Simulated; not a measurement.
**AlAsH2 (triplet): B2PLYP, RPA-PBE over vertical spin and charge gaps, cc-pVDZ**

Aim: run AlAsH2 (triplet) with these functionals over vertical spin and charge gaps, and hold them against the top wave-function level at the same points.

Computed with an electronic-structure code, Gaussian basis. Level: cc-pVDZ, all electrons in the functionals, frozen cores in the correlation of double hybrids and RPA.

The runs, in order: B2PLYP, RPA-PBE, at charge 0, triplet; charge 0, singlet; charge 0, quintet; charge 1, doublet; charge 1, quartet.

14 further runs of the same task are left out: 10 for a known fault of the program, 4 set aside as unsound or not needed.

## (1) What is computed

The geometry is a PBE0/def2-TZVP stationary point (not a proven minimum). No spin-orbit coupling is included. The filled d shell of As may be among the frozen orbitals whatever the setting's name suggests; the logs give the count.

4 atoms, charge 0, spin multiplicity 3.

Atoms are counted from 1 here; the program's logs count them from 0.

Bond lengths: Al1–As2 2.466 Å, Al1–H3 1.609 Å, As2–H4 1.527 Å. Angles: As2–Al1–H3 114.8°, Al1–As2–H4 93.0°.

No dispersion term is added.

The geometry shown and the zero of energy belong to the point charge 0, triplet. The yardstick, RCCSDTQ, and other wave-function levels (R restricted, U unrestricted, valence and pair active spaces) come from earlier runs.

## (2) B2PLYP, charge 0, triplet

Contents of in.yaml:

```yaml
crystal:
  periodic: [false, false, false]
  atoms:
    - {symbol: Al, position_ang: [0.000000, -0.143301, 1.790435]}
    - {symbol: As, position_ang: [0.000000, 0.054308, -0.667817]}
    - {symbol: H, position_ang: [0.000000, 1.258720, 2.580257]}
    - {symbol: H, position_ang: [0.000000, -1.459507, -0.868621]}
basis:
  gaussian: {orbitals: cc-pVDZ}
magnetization: {spin_polarized: true, initial_magnetization: 2}
hamiltonian: {xc: {name: B2PLYP}}
correlation: {electrons: outside_noble_gas}
```

Run with:

```bash
$ dft run in.yaml --threads 1 --pin off --events-out ev --progress --plain --max-ram 4096MiB --backend cpu
```

Standard output:

```text
Functional definition: B2PLYP
  name "B2PLYP"
  cite "Grimme, J. Chem. Phys. 124, 034108 (2006) doi:10.1063/1.2148954"
  cite "Becke, Phys. Rev. A 38, 3098 (1988) doi:10.1103/PhysRevA.38.3098"
  cite "Lee, Yang & Parr, Phys. Rev. B 37, 785 (1988) doi:10.1103/PhysRevB.37.785"
  parameter a = 0.53
  parameter c = 0.27
  exchange = (1 - a)*b88_x + a*exact_x
  correlation = (1 - c)*lyp_c + c*(mp2_os + mp2_ss)
597 factors; integrals over basis functions are off by at most 1.3e-3 eV
mean field evaluation 1: about -67451.6482 eV, gradient 5.6e0 eV
mean field evaluation 2: about -67451.6552 eV, gradient 5.6e0 eV
mean field evaluation 4: about -67452.0868 eV, gradient 8.9e-1 eV
mean field evaluation 8: about -67452.1009 eV, gradient 3.5e-2 eV
mean field evaluation 16: about -67452.1010 eV, gradient 7.1e-5 eV
mean field -67452.10099072 eV, -2478.8189907329 hartree, gradient 3.1e-6 eV, S^2 2.009545; 2 other end points of the search recorded, 0 dependent functions left out
19 core orbitals not correlated: weight in the atoms' cores, before any rotation towards them, 1.000 or more for the frozen orbitals, at most 0.000 for the correlated occupied ones
reference -67452.10112487 eV, -2478.8189956627 hartree; 6, 4 occupied and 30, 32 virtual orbitals, 597 factors
second order -4.74615123 eV of doubles, -0.00000000 eV of singles
Total energy: -67453.38258570 eV, -2478.8660884797 hartree
```

It took 2.6 s on 1 thread of AMD EPYC 7R13, shared host.

From the report: ⟨S²⟩ of the determinant 2.010 (pure triplet: 2.00).

## (3) B2PLYP, charge 0, singlet

in.yaml, as its differences from that of step 2:

```diff
@@ -9,3 +9,3 @@
   gaussian: {orbitals: cc-pVDZ}
-magnetization: {spin_polarized: true, initial_magnetization: 2}
+magnetization: {spin_polarized: true, initial_magnetization: 0}
 hamiltonian: {xc: {name: B2PLYP}}
```

The command is unchanged.

Standard output:

```text
Functional definition: B2PLYP
  name "B2PLYP"
  cite "Grimme, J. Chem. Phys. 124, 034108 (2006) doi:10.1063/1.2148954"
  cite "Becke, Phys. Rev. A 38, 3098 (1988) doi:10.1103/PhysRevA.38.3098"
  cite "Lee, Yang & Parr, Phys. Rev. B 37, 785 (1988) doi:10.1103/PhysRevB.37.785"
  parameter a = 0.53
  parameter c = 0.27
  exchange = (1 - a)*b88_x + a*exact_x
  correlation = (1 - c)*lyp_c + c*(mp2_os + mp2_ss)
597 factors; integrals over basis functions are off by at most 1.3e-3 eV
mean field evaluation 1: about -67450.0295 eV, gradient 1.2e1 eV
mean field evaluation 2: about -67450.0372 eV, gradient 1.2e1 eV
mean field evaluation 4: about -67451.6516 eV, gradient 7.8e-1 eV
mean field evaluation 8: about -67451.6615 eV, gradient 2.1e-2 eV
mean field evaluation 16: about -67451.6615 eV, gradient 8.5e-5 eV
mean field evaluation 32: about -67451.7785 eV, gradient 1.2e-1 eV
mean field evaluation 64: about -67451.6697 eV, gradient 3.7e-2 eV
mean field evaluation 96: about -67451.9783 eV, gradient 4.5e-1 eV
mean field -67452.04484870 eV, -2478.8169275517 hartree, gradient 1.9e-6 eV, S^2 1.009502; 7 other end points of the search recorded, 0 dependent functions left out
19 core orbitals not correlated: weight in the atoms' cores, before any rotation towards them, 1.000 or more for the frozen orbitals, at most 0.000 for the correlated occupied ones
reference -67452.04498263 eV, -2478.8169324736 hartree; 5, 5 occupied and 31, 31 virtual orbitals, 597 factors
second order -4.69888506 eV of doubles, -0.00000000 eV of singles
Total energy: -67453.31368160 eV, -2478.8635563006 hartree
```

It took 11 s on 1 thread of AMD EPYC 7R13, shared host.

From the report: ⟨S²⟩ of the determinant 1.010 (pure singlet: 0.00). The determinant is far from a pure spin state, so its energy mixes those of several spin states (harmless only where they are near-degenerate, as at dissociation).

From charge 0, triplet: +6.6 kJ/mol.

## (4) B2PLYP, charge 0, quintet

in.yaml, as its differences from that of step 3:

```diff
@@ -9,3 +9,3 @@
   gaussian: {orbitals: cc-pVDZ}
-magnetization: {spin_polarized: true, initial_magnetization: 0}
+magnetization: {spin_polarized: true, initial_magnetization: 4}
 hamiltonian: {xc: {name: B2PLYP}}
```

Launched as before.

Standard output:

```text
Functional definition: B2PLYP
  name "B2PLYP"
  cite "Grimme, J. Chem. Phys. 124, 034108 (2006) doi:10.1063/1.2148954"
  cite "Becke, Phys. Rev. A 38, 3098 (1988) doi:10.1103/PhysRevA.38.3098"
  cite "Lee, Yang & Parr, Phys. Rev. B 37, 785 (1988) doi:10.1103/PhysRevB.37.785"
  parameter a = 0.53
  parameter c = 0.27
  exchange = (1 - a)*b88_x + a*exact_x
  correlation = (1 - c)*lyp_c + c*(mp2_os + mp2_ss)
597 factors; integrals over basis functions are off by at most 1.3e-3 eV
mean field evaluation 1: about -67447.9028 eV, gradient 6.3e0 eV
mean field evaluation 2: about -67447.9120 eV, gradient 6.3e0 eV
mean field evaluation 4: about -67448.4594 eV, gradient 1.0e0 eV
mean field evaluation 8: about -67448.4816 eV, gradient 7.7e-2 eV
mean field evaluation 16: about -67448.4820 eV, gradient 6.4e-4 eV
mean field -67448.48204768 eV, -2478.6859970290 hartree, gradient 6.9e-6 eV, S^2 6.011596; 0 other end points of the search recorded, 0 dependent functions left out
19 core orbitals not correlated: weight in the atoms' cores, before any rotation towards them, 1.000 or more for the frozen orbitals, at most 0.000 for the correlated occupied ones
reference -67448.48218184 eV, -2478.6860019592 hartree; 7, 3 occupied and 29, 33 virtual orbitals, 597 factors
second order -4.27588062 eV of doubles, -0.00000000 eV of singles
Total energy: -67449.63666960 eV, -2478.7284286021 hartree
```

Run time: 2.3 s. Hardware: 1 thread of AMD EPYC 7R13, shared host.

From the report: ⟨S²⟩ of the determinant 6.012 (pure quintet: 6.00).

From charge 0, triplet: +361.4 kJ/mol.

## (5) B2PLYP, charge 1, doublet

in.yaml, as its differences from that of step 4:

```diff
@@ -9,3 +9,4 @@
   gaussian: {orbitals: cc-pVDZ}
-magnetization: {spin_polarized: true, initial_magnetization: 4}
+total_charge: 1
+magnetization: {spin_polarized: true, initial_magnetization: 1}
 hamiltonian: {xc: {name: B2PLYP}}
```

Same command.

Standard output:

```text
Functional definition: B2PLYP
  name "B2PLYP"
  cite "Grimme, J. Chem. Phys. 124, 034108 (2006) doi:10.1063/1.2148954"
  cite "Becke, Phys. Rev. A 38, 3098 (1988) doi:10.1103/PhysRevA.38.3098"
  cite "Lee, Yang & Parr, Phys. Rev. B 37, 785 (1988) doi:10.1103/PhysRevB.37.785"
  parameter a = 0.53
  parameter c = 0.27
  exchange = (1 - a)*b88_x + a*exact_x
  correlation = (1 - c)*lyp_c + c*(mp2_os + mp2_ss)
597 factors; integrals over basis functions are off by at most 1.3e-3 eV
mean field evaluation 1: about -67443.4594 eV, gradient 1.1e1 eV
mean field evaluation 2: about -67443.4680 eV, gradient 1.1e1 eV
mean field evaluation 4: about -67444.7852 eV, gradient 9.6e-1 eV
mean field evaluation 8: about -67444.8023 eV, gradient 1.2e-1 eV
mean field evaluation 16: about -67444.8079 eV, gradient 5.0e-3 eV
mean field evaluation 32: about -67444.7628 eV, gradient 4.3e-1 eV
mean field -67444.80790860 eV, -2478.5509749085 hartree, gradient 3.8e-6 eV, S^2 0.801304; 2 other end points of the search recorded, 0 dependent functions left out
19 core orbitals not correlated: weight in the atoms' cores, before any rotation towards them, 1.000 or more for the frozen orbitals, at most 0.000 for the correlated occupied ones
reference -67444.80804451 eV, -2478.5509799029 hartree; 5, 4 occupied and 31, 32 virtual orbitals, 597 factors
second order -4.75889734 eV of doubles, -0.00000000 eV of singles
Total energy: -67446.09294679 eV, -2478.5981991908 hartree
```

Wall time 3.5 s (1 thread of AMD EPYC 7R13, shared host).

From the report: ⟨S²⟩ of the determinant 0.801 (pure doublet: 0.75).

From charge 0, triplet: +703.3 kJ/mol.

## (6) B2PLYP, charge 1, quartet

in.yaml, as its differences from that of step 5:

```diff
@@ -10,3 +10,3 @@
 total_charge: 1
-magnetization: {spin_polarized: true, initial_magnetization: 1}
+magnetization: {spin_polarized: true, initial_magnetization: 3}
 hamiltonian: {xc: {name: B2PLYP}}
```

The command is unchanged.

Standard output:

```text
Functional definition: B2PLYP
  name "B2PLYP"
  cite "Grimme, J. Chem. Phys. 124, 034108 (2006) doi:10.1063/1.2148954"
  cite "Becke, Phys. Rev. A 38, 3098 (1988) doi:10.1103/PhysRevA.38.3098"
  cite "Lee, Yang & Parr, Phys. Rev. B 37, 785 (1988) doi:10.1103/PhysRevB.37.785"
  parameter a = 0.53
  parameter c = 0.27
  exchange = (1 - a)*b88_x + a*exact_x
  correlation = (1 - c)*lyp_c + c*(mp2_os + mp2_ss)
597 factors; integrals over basis functions are off by at most 1.3e-3 eV
mean field evaluation 1: about -67442.6106 eV, gradient 7.3e0 eV
mean field evaluation 2: about -67442.6195 eV, gradient 7.3e0 eV
mean field evaluation 4: about -67443.2201 eV, gradient 8.4e-1 eV
mean field evaluation 8: about -67443.2384 eV, gradient 7.4e-2 eV
mean field evaluation 16: about -67443.2387 eV, gradient 5.3e-4 eV
mean field -67443.23873155 eV, -2478.4933087153 hartree, gradient 1.4e-6 eV, S^2 3.767511; 0 other end points of the search recorded, 0 dependent functions left out
19 core orbitals not correlated: weight in the atoms' cores, before any rotation towards them, 1.000 or more for the frozen orbitals, at most 0.000 for the correlated occupied ones
reference -67443.23886683 eV, -2478.4933136869 hartree; 6, 3 occupied and 30, 33 virtual orbitals, 597 factors
second order -3.94014787 eV of doubles, -0.00000000 eV of singles
Total energy: -67444.30270676 eV, -2478.5324090830 hartree
```

It took 2.3 s on 1 thread of AMD EPYC 7R13, shared host.

From the report: ⟨S²⟩ of the determinant 3.768 (pure quartet: 3.75).

From charge 0, triplet: +876.1 kJ/mol.

(Continued in part 2 of 2.)
